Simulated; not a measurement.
# FeF4: a trial structure relaxed, part 2 of 4

Where does this trial cell of FeF4 go when cell and atoms are let free?

DFT PBE, scalar-relativistic, plane waves, PAW. The steps go on from the part before.

## 3. A loose first relaxation

input.yaml reads:

```yaml
crystal:
  lattice:
    - [3.894065, 0.0, 0.0]
    - [0.0, 3.894065, 0.0]
    - [0.0, 0.0, 18.0]
  atoms:
    - { symbol: Fe, position: [0.5, 0.5, 0.5], spin: 4.0 }
    - { symbol: F, position: [0.5, 0.5, 0.60486567] }
    - { symbol: F, position: [0.5, 0.5, 0.39513433] }
    - { symbol: F, position: [0.5, 0.0, 0.5] }
    - { symbol: F, position: [0.0, 0.5, 0.5] }
  periodic: [true, true, false]
basis:
  ecutwfc: 420
kpoints:
  mp_grid: { grid: [4, 4, 1] }
hamiltonian:
  xc: pbe
scf:
  occupations: { method: gaussian, width: 0.1 }
  lower_state_search: "off"
output:
  forces: true
  stress: true
  eigenvalues: true
  populations: true
magnetization:
  spin_polarized: true
relax:
  adjacent_minimum: "off"
  f_tol: 0.04
  max_steps: 70
  cell: { stress_2d_tol: 0.16 }
```

Started as:

```console
dft run input.yaml --threads 1 --pin off --max-ram 2560MiB --backend cpu --events-out ev --progress --plain --runs-dir out
```

Output:

```text
Warning: crystal.periodic: the lattice vector that does not repeat stood 0.000° off the slab's normal, 18.000 Å along it as the deck builds it. The run solves the slab on a vector along the normal, 31.350 Å long, with every atom where it was (on the deck's vector they left 14.22 Å outside them, and the widest stretch free of ions among them is 1.89 Å). A fractional position that the run reports is one of the run's cell, which starts as this one, and not of the deck's: it goes into a deck with that cell's vectors. The slab on that cell runs as it stands in a deck that lists each atom with its symbol and moment, types crystal.periodic and leaves out crystal.checkpoint, crystal.saddle_side, crystal.structure_sha256, crystal.space_group, crystal.setting, crystal.reduce_to_primitive, crystal.supercell, crystal.defects and each atom's wyckoff. Where those keys changed the vectors of the plane, lay the indices of each lattice_plane and lattice_line anew on these rows. Along the normal they count this vector already. An outside_sphere can name other atoms there (type this run's as sites). In the order of the run's atom list the slab is: crystal.lattice: [[3.894065, 0.0, 0.0], [0.0, 3.894065, 0.0], [0.0, 0.0, 31.350328240000003]]; position: [0.49999999999999994, 0.49999999999999994, 0.2870783339523975]; position: [0.49999999999999994, 0.49999999999999994, 0.3472876576172014]; position: [0.49999999999999994, 0.49999999999999994, 0.22686901028759368]; position: [0.49999999999999994, 0.0, 0.2870783339523975]; position: [0.0, 0.49999999999999994, 0.2870783339523975];
Warning: RAYON_NUM_THREADS=1 ignored (pool sized by the plan → 1); use --threads N
crystal.periodic: the lattice vector that does not repeat stood 0.000° off the slab's normal, 18.000 Å along it as the deck builds it. The run solves the slab on a vector along the normal, 31.350 Å long, with every atom where it was (on the deck's vector they left 14.22 Å outside them, and the widest stretch free of ions among them is 1.89 Å). A fractional position that the run reports is one of the run's cell, which starts as this one, and not of the deck's: it goes into a deck with that cell's vectors. The slab on that cell runs as it stands in a deck that lists each atom with its symbol and moment, types crystal.periodic and leaves out crystal.checkpoint, crystal.saddle_side, crystal.structure_sha256, crystal.space_group, crystal.setting, crystal.reduce_to_primitive, crystal.supercell, crystal.defects and each atom's wyckoff. Where those keys changed the vectors of the plane, lay the indices of each lattice_plane and lattice_line anew on these rows. Along the normal they count this vector already. An outside_sphere can name other atoms there (type this run's as sites). In the order of the run's atom list the slab is: crystal.lattice: [[3.894065, 0.0, 0.0], [0.0, 3.894065, 0.0], [0.0, 0.0, 31.350328240000003]]; position: [0.49999999999999994, 0.49999999999999994, 0.2870783339523975]; position: [0.49999999999999994, 0.49999999999999994, 0.3472876576172014]; position: [0.49999999999999994, 0.49999999999999994, 0.22686901028759368]; position: [0.49999999999999994, 0.0, 0.2870783339523975]; position: [0.0, 0.49999999999999994, 0.2870783339523975];
Engine: dft, aarch64-unknown-linux-gnu
Pseudopotentials: kind: paw
Pseudopotential: Fe, paw, valence charge 16, recommended cutoff 420 eV (normal), Fe.paw
Pseudopotential: F, paw, valence charge 7, recommended cutoff 420 eV (normal), F.paw
Functional definition: PBE
  parameter kappa = 0.804
  parameter beta = 0.06672455060314922
  exchange = pbe_x(kappa = kappa, mu = beta*pi^2/3)
  correlation = pbe_c(beta = beta)
Crystal: 5 atoms, lattice volume = 475.388 Å³
Basis set: ecut = 420 eV, 9393 PW (Γ), exchange–correlation on 54×54×432 points (8 copies of the dense FFT grid, shifted against one another)
Bands: 29, of which v1, the nominal top of the filled ones, is band 22 counted from 1 (21 counted from 0)
Symmetry: 16 space group operations
Space group: P4/mmm (ITA 123), of the structure as read, at distance tolerance 7.8e-5 Å
Magnetic group: BNS 123.339 (UNI 999), of the structure as read, at distance tolerance 7.8e-5 Å
k-points: 6 of 16
Non-local potential: Fe, projectors of the file, l = 0: 3, l = 1: 2, l = 2: 3, l = 3: 1
Non-local potential: F, projectors of the file, l = 0: 2, l = 1: 2, l = 2: 1
PAW form: soft (Blöchl's): semilocal exchange-correlation on the pseudo side does not see the compensation charge
PAW one-centre angular grid: Fe, 590 points (default); XC on 64 Gauss nodes
PAW one-centre angular grid: F, 110 points (default); XC on 64 Gauss nodes
Initial density: superposition of atomic densities (neutral atoms: chi_scale 0, normalization atom)
Starting moments: Σ|m| = 4 μB on 1 of 5 sites
Initial wavefunctions: pseudopotential atomic-orbital guess
Functional: x = pbe(κ = 0.804, μ = 0.2195149727645171), c = pbe(β = 0.06672455060314922)
SCF iter   1: F=—  HF=-7716.392868 eV  |F-HF|=—  |Δ(HF+E_count)|=         —  Δρ=3.79e-2 (↑3.49e-2 ↓3.79e-2)  dr2=2.56e1  dr2_m=2.33e-1  M=4.000 μB ∫|m|=4.089 μB  β_m=0.30  ethr=3.10e-3  ⟨swp⟩=7.2  Hψ=1655  notcnv=0
preconditioner: auto → Resta (q_TF=auto, 1.835 Å⁻¹)  ε∞=1.7  [insulator: Δε(μ)=0.107 eV  Ē_g=10.649 eV  σ=0.100 eV  W_gap=0.55  n_scr=54 (ndim 8)  ℏωp=9.0 eV  f_vac=0.826  D(μ)=2.28/eV (n_scr^D=8)  ε∞_Penn≈1.7  vacuum switching on, ρ_ref=8.2e-3 e/Å³]
spin=Collinear: Resta preconditioning applied to the charge; magnetization (m = ρ↑ − ρ↓) channel mixes plain (no charge-response kernel on spin).
SCF iter   2: F=—  HF=-7714.547568 eV  |F-HF|=—  |Δ(HF+E_count)|=    1.85e0  Δρ=1.01e-1 (↑4.01e-2 ↓1.01e-1)  dr2=8.93e1  dr2_m=6.74e0  M=1.557 μB ∫|m|=1.815 μB  β_m=0.30  ethr=3.10e-3  ⟨swp⟩=4.5  Hψ=1007  notcnv=0  defer=27
preconditioner: auto → LDOS  [metal: Δε(μ)=0.010 eV  Ē_g=13.072 eV  σ=0.100 eV  W_gap=0.06  n_scr=54 (ndim 8)  ℏωp=10.2 eV  f_vac=0.830  D(μ)=14.24/eV (n_scr^D=110)]
spin=Collinear: LDOS preconditioning applied to the charge; magnetization (m = ρ↑ − ρ↓) channel mixes plain (no charge-response kernel on spin).
SCF iter   3: F=—  HF=-7713.025259 eV  |F-HF|=—  |Δ(HF+E_count)|=    1.52e0  Δρ=2.51e-2 (↑1.86e-2 ↓2.51e-2)  dr2=8.94e0  dr2_m=2.56e-1  M=4.000 μB ∫|m|=4.142 μB  β_m=0.30  ethr=3.10e-3  ⟨swp⟩=4.1  Hψ=967  notcnv=0  defer=20
SCF iter   4: F=—  HF=-7711.779687 eV  |F-HF|=—  |Δ(HF+E_count)|=    1.25e0  Δρ=8.60e-3 (↑7.30e-3 ↓8.60e-3)  dr2=1.57e-1  dr2_m=1.50e-1  M=3.993 μB ∫|m|=4.142 μB  β_m=0.30  ethr=3.10e-3  ⟨swp⟩=3.7  Hψ=800  notcnv=0  defer=27
Mixer restart at iter 4: flushing history
spin-set hold released at iteration 4 (the charge has settled, or the pull on large starting moments outlasts its swing): the magnetisation degrees of freedom join the quasi-Newton model from the next iteration; the mixer history was flushed
SCF iter   5: F=—  HF=-7711.795675 eV  |F-HF|=—  |Δ(HF+E_count)|=   1.60e-2  Δρ=5.26e-3 (↑5.12e-3 ↓5.26e-3)  dr2=4.10e-2  dr2_m=7.50e-2  M=3.997 μB ∫|m|=4.145 μB  β_m=0.55  ethr=3.57e-4  ⟨swp⟩=2.6  Hψ=630  notcnv=0  defer=27
SCF iter   6: F=—  HF=-7711.843153 eV  |F-HF|=—  |Δ(HF+E_count)|=   4.75e-2  Δρ=4.48e-3 (↑1.57e-3 ↓4.48e-3)  dr2=9.70e-2  dr2_m=2.73e-2  M=3.997 μB ∫|m|=4.138 μB  β_m=0.51  ethr=9.31e-5  ⟨swp⟩=2.2  Hψ=603  notcnv=0  defer=27
SCF iter   7: F=—  HF=-7711.842415 eV  |F-HF|=—  |Δ(HF+E_count)|=   7.38e-4  Δρ=1.17e-3 (↑8.98e-4 ↓1.17e-3)  dr2=2.05e-3  dr2_m=4.08e-3  M=3.998 μB ∫|m|=4.138 μB  β_m=0.75  ethr=9.31e-5  ⟨swp⟩=2.2  Hψ=490  notcnv=0  defer=27
SCF iter   8: F=—  HF=-7711.844323 eV  |F-HF|=—  |Δ(HF+E_count)|=   1.91e-3  Δρ=1.07e-3 (↑4.78e-4 ↓1.07e-3)  dr2=9.57e-3  dr2_m=8.21e-4  M=3.999 μB ∫|m|=4.134 μB  β_m=0.75  ethr=4.65e-6  ⟨swp⟩=3.1  Hψ=847  notcnv=0  defer=27
SCF iter   9: F=—  HF=-7711.843249 eV  |F-HF|=—  |Δ(HF+E_count)|=   1.07e-3  Δρ=1.79e-4 (↑1.17e-4 ↓1.79e-4)  dr2=2.34e-4  dr2_m=2.48e-5  M=3.998 μB ∫|m|=4.132 μB  β_m=0.68  ethr=4.65e-6  ⟨swp⟩=2.2  Hψ=549  notcnv=0  defer=27
SCF iter  10: F=—  HF=-7711.843214 eV  |F-HF|=—  |Δ(HF+E_count)|=   3.50e-5  Δρ=4.93e-5 (↑4.93e-5 ↓4.54e-5)  dr2=1.72e-5  dr2_m=4.30e-6  M=3.999 μB ∫|m|=4.132 μB  β_m=0.68  ethr=5.32e-7  ⟨swp⟩=2.9  Hψ=642  notcnv=0  defer=27
SCF iter  11: F=—  HF=-7711.841024 eV  |F-HF|=—  |Δ(HF+E_count)|=   2.19e-3  Δρ=2.81e-5 (↑1.89e-5 ↓2.81e-5)  dr2=2.24e-6  dr2_m=1.31e-6  M=3.998 μB ∫|m|=4.132 μB  β_m=0.76  ethr=3.91e-8  ⟨swp⟩=2.8  Hψ=659  notcnv=0  defer=27
SCF iter  12: F=—  HF=-7711.841026 eV  |F-HF|=—  |Δ(HF+E_count)|=   2.03e-6  Δρ=5.64e-6 (↑3.43e-6 ↓5.64e-6)  dr2=1.03e-7  dr2_m=5.64e-8  M=3.998 μB ∫|m|=4.131 μB  β_m=0.80  ethr=5.10e-9  ⟨swp⟩=2.5  Hψ=576  notcnv=0  defer=27
iter 13 did not close the SCF: its close was put off until two iterations running show no level that it waits for move by more than its bar (scf_convergence_deferred on its scf_iter line)
SCF iter  13: F=-7711.841026 eV  HF=-7711.841026 eV  |F-HF|=4.33e-8  |Δ(HF+E_count)|=   9.94e-8  Δρ=1.49e-6 (↑1.49e-6 ↓1.49e-6)  dr2=2.59e-8  dr2_m=2.10e-9  M=3.998 μB ∫|m|=4.131 μB  β_m=0.79  ethr=2.27e-10  ⟨swp⟩=16.1  Hψ=1994  notcnv=0
iter 14 did not close the SCF: its close was put off until two iterations running show no level that it waits for move by more than its bar (scf_convergence_deferred on its scf_iter line)
SCF iter  14: F=-7711.841026 eV  HF=-7711.841026 eV  |F-HF|=1.79e-8  |Δ(HF+E_count)|=   4.61e-8  Δρ=7.61e-7 (↑4.06e-7 ↓7.61e-7)  dr2=3.29e-9  dr2_m=6.41e-10  M=3.998 μB ∫|m|=4.131 μB  β_m=0.78  ethr=5.89e-11  ⟨swp⟩=4.7  Hψ=1217  notcnv=0
SCF iter  15: F=-7711.841026 eV  HF=-7711.841026 eV  |F-HF|=1.32e-10  |Δ(HF+E_count)|=   2.03e-8  Δρ=2.39e-7 (↑9.44e-8 ↓2.39e-7)  dr2=2.63e-10  dr2_m=4.45e-11  M=3.998 μB ∫|m|=4.131 μB  ethr=7.47e-12  ⟨swp⟩=3.1  Hψ=1083  notcnv=0
SCF 1 converged in 15 iterations: F = -7711.841026 eV  dr2 = 2.63e-10
relax step   1: F+E_penalty+E_count = -7711.84102627 eV  Δ(F+E_penalty+E_count) = +0.000e0 eV  max|allowed force component| = 2.643e0 eV/Å  Δτ_max = 0.0000 Å  P = -1.577 N/m  Ω = 475.388 Å³  fix = [c, alpha, beta]  reactions: c -0.000 N/m  (15 SCF iters, dr2 threshold 1.00e-7 eV, accepted)
[... 18 lines left out ...]
relax step   2: F+E_penalty+E_count = -7712.21845658 eV  Δ(F+E_penalty+E_count) = -3.774e-1 eV  max|allowed force component| = 1.688e0 eV/Å  Δτ_max = 0.0818 Å  P = -0.639 N/m  Ω = 470.166 Å³  energy of the carried Pulay correction = +3.636e-3 eV  fix = [c, alpha, beta]  reactions: c -0.000 N/m  (9 SCF iters, dr2 threshold 5.00e-7 eV, accepted)
[... 19 lines left out ...]
relax step   3: F+E_penalty+E_count = -7712.26111798 eV  Δ(F+E_penalty+E_count) = -4.266e-2 eV  max|allowed force component| = 1.978e0 eV/Å  Δτ_max = 0.1468 Å  P = +0.203 N/m  Ω = 469.012 Å³  energy of the carried Pulay correction = +4.445e-3 eV  fix = [c, alpha, beta]  reactions: c +0.000 N/m  (11 SCF iters, dr2 threshold 5.00e-7 eV, accepted)
[... 19 lines left out ...]
relax step   4: F+E_penalty+E_count = -7712.37584483 eV  Δ(F+E_penalty+E_count) = -1.147e-1 eV  max|allowed force component| = 1.336e-1 eV/Å  Δτ_max = 0.0677 Å  P = +0.032 N/m  Ω = 466.910 Å³  energy of the carried Pulay correction = +5.923e-3 eV  fix = [c, alpha, beta]  reactions: c +0.000 N/m  (11 SCF iters, dr2 threshold 5.00e-7 eV, accepted)
[... 15 lines left out ...]
relax step   5: F+E_penalty+E_count = -7712.37638602 eV  Δ(F+E_penalty+E_count) = -5.412e-4 eV  max|allowed force component| = 5.378e-3 eV/Å  Δτ_max = 0.0052 Å  P = +0.027 N/m  Ω = 467.195 Å³  energy of the carried Pulay correction = +5.722e-3 eV  fix = [c, alpha, beta]  reactions: c +0.000 N/m  (7 SCF iters, dr2 threshold 5.00e-7 eV, accepted)
[... 18 lines left out ...]
relax step   6: F+E_penalty+E_count = -7712.37170971 eV  Δ(F+E_penalty+E_count) = +4.676e-3 eV  max|allowed force component| = 5.551e-3 eV/Å  Δτ_max = 0.0000 Å  P = -0.059 N/m  Ω = 467.195 Å³  fix = [c, alpha, beta]  reactions: c -0.000 N/m  stress off target by 5.87e-2 N/m on what of the cell is left free  SCF on the basis re-selected at this cell (its energy is not comparable with the rows above)  (10 SCF iters)
basis re-selected at this cell: Δ(F+E_penalty+E_count) = +4.676e-3 eV, ΔP = -0.086 N/m vs the last step (what re-selecting the basis moved, of the pressure what is left beyond the Pulay correction that the steps carried, after the strain that the cell walked since its last selection, with what the two solves' SCF thresholds leave and, on support functions, any second-order correction that the steps lacked; it is no measure of the basis error at this ecutwfc). This SCF's stress stands 5.87e-2 N/m from its target on what of the cell is left free (relax.cell.stress_2d_tol is 1.60e-1 N/m) and its largest allowed force component is 5.55e-3 eV/Å (relax.f_tol is 4.00e-2 eV/Å): within both
SCF converged after 10 iterations
an eigenvalue changed by more than its tolerance at an iteration that met the thresholds in force, so the SCF went on 2 times, its first undamped step at iteration 8: the last check found none over its tolerance
Magnetization: 3.8971 μB (23.9485 up, 20.0515 down)
Absolute magnetization: 3.9916 μB (∫|ρ↑−ρ↓|, with the PAW one-centre terms)
Spin contamination: 0.0313 ħ² per cell (⟨S²⟩ above its minimum at these occupations)
Per-site moments (μB) at R_I (Å): [(2.8575896875621205, 0.7101436288000477), (0.15885951276092045, 0.7101436288000477), (0.15885951276092053, 0.7101436288000477), (0.1282388789864244, 0.7961997675775413), (0.1282388789864244, 0.7961997675775413)]
Free energy (F): -7712.371710 eV
Harris-Foulkes:  -7712.371710 eV  (|F-HF|=5.82e-11)
Internal energy: -7712.366845 eV  (E = F + TS)
E sigma→0 (E₀):  -7712.369277 eV
Entropy (-TS):   -0.004865 eV (-0.973 meV/atom)
Fermi energy:    -8.889106 eV
--- Per-component energies (eV) ---
  E_band       = -1166.744848
  E_kinetic    = 1156.032090
  E_local      = -84520.177708  (includes V_loc(G=0)·N_el)
  E_nonlocal   = 510.506936
  E_hartree    = 41395.006165
  E_xc         = -431.202021
  E_vxc        = -553.013180  (∫ρ·V_xc dr)
  E_paw        = -2161.406515  (= ΣΔE_a)
  E_vpaw       = -550.114579  (= ΣTr[D̂ρ^β])
  E_aug_tail   = 0.009538  (compensation charges beyond the density's cutoff)
  E_ewald      = 36338.864670
  E_smearing   = -0.004865  (= −TS)
  E_closure    = 0.000000  (closes the sum)
  Σ components = -7712.371710   (vs F -7712.371710, Δ=0.00e0)
--- Forces (eV/Å), atoms counted from 1 ---
  atom   1  Fe     0.00000000    -0.00000000     0.00000000
  atom   2  F      0.00000000     0.00000000    -0.00555145
  atom   3  F     -0.00000000    -0.00000000     0.00555145
  atom   4  F     -0.00000000     0.00000000     0.00000000
  atom   5  F     -0.00000000     0.00000000     0.00000000
  max |Σ_I F_I| component: 8.67e-19 eV/Å
--- 2D stress c σ (N/m, compression-positive) ---
       -0.058668       0.000000       0.000000
        0.000000      -0.058668       0.000000
        0.000000       0.000000      -0.000000
  P = ½ c Tr σ = -0.0587 N/m
--- Band table (eV; the first three rows and the last of 12) ---
  k-point 0 ↑: bands = ["-99.6285", "-65.6360", "-65.5504", "-65.5504", "-31.5210", "-30.8426", "-30.6558", "-30.4822", "-14.7676", "-14.0060", "-14.0060", "-13.7845", "-13.7845", "-12.7298", "-12.5810", "-11.8489", "-11.5086", "-11.5086", "-11.4203", "-11.3521", "-11.1484", "-11.1484", "-10.1884", "-10.1884", "-8.8717", "-1.6547 (-1.6547°)", "-0.6257 (-0.6259°)", "0.1024", "0.3063"]
[... 3 lines left out ...]
  ° read free of the cell's end (the report's vacuum.weakly_bound_levels)
--- Relaxed structure (5 steps of the walk, 5 accepted, 1 SCFs on fresh bases) ---
  F+E_penalty+E_count = -7712.37170971 eV   max|allowed force component| = 5.551e-3 eV/Å   (the final SCF, on the basis selected at the relaxed cell)
  cell:  # Å, volume = 467.1951 Å³
    - [3.8603625094668677, 1.159128311164214e-33, 6.163843210301998e-114]
    - [1.159128311164214e-33, 3.8603625094668677, 1.374871114355997e-114]
    - [4.9623852673970007e-113, 1.1068808744269828e-113, 31.350328240000003]
  atoms:
    - { symbol: Fe, position: [0.4999999999999999, 0.4999999999999999, 0.2870783339523975] }
    - { symbol: F, position: [0.4999999999999999, 0.4999999999999999, 0.34199196353430394] }
    - { symbol: F, position: [0.4999999999999999, 0.4999999999999999, 0.23216470437049114] }
    - { symbol: F, position: [0.4999999999999999, 4.6463551707166263e-35, 0.2870783339523975] }
    - { symbol: F, position: [-2.1959631875793854e-33, 0.4999999999999999, 0.2870783339523975] }
--- Löwdin populations: 5 sites ---
  site symbol       q [e]    m [muB]
     0     Fe     14.3403     3.0724
     1      F      7.2942     0.2161
     2      F      7.2942     0.2161
     3      F      7.4690     0.1800
     4      F      7.4690     0.1800
  spilling = 0.003028 (of n_electrons = 44.000000)
```

Wall time 1.7 min (1 thread of Arm Neoverse V1, shared host); peak memory 0.69 GiB.

The steps of the relaxation:

```
step  energy from step 1 (eV/cell)  largest force component (eV/Å)  area (Å²)
   1                        0.0000                          2.6431     15.164
   2                       -0.3774                          1.6876     14.997
   3                       -0.4201                          1.9782     14.960
   4                       -0.5348                          0.1336     14.893
   5                       -0.5354                          0.0054     14.902
   6                       -0.5307                          0.0056     14.902
```

Step 1 is the start. The plane-wave basis is chosen anew at step 6, where the geometry repeats and the energy can jump. The program itself set the box along c to 31.4 Å, to cut off the images.

```
                                                 before            after
                                 a (Å)            3.894            3.860
                                 b (Å)            3.894            3.860
                                 γ (°)             90.0             90.0
                        area (Å²/atom)             3.03             2.98
thickness between outermost nuclei (Å)             3.78             3.44
                 shortest distance (Å)            1.888            1.722
                           layer group  p4/mmm (No. 61)  p4/mmm (No. 61)
```

By site:

```
atom  moment in the atom's sphere (μB)  Löwdin electrons
 Fe1                              2.86             14.34
  F2                              0.16              7.29
  F3                              0.16              7.29
  F4                              0.13              7.47
  F5                              0.13              7.47
```

(Continued in part 3 of 4.)
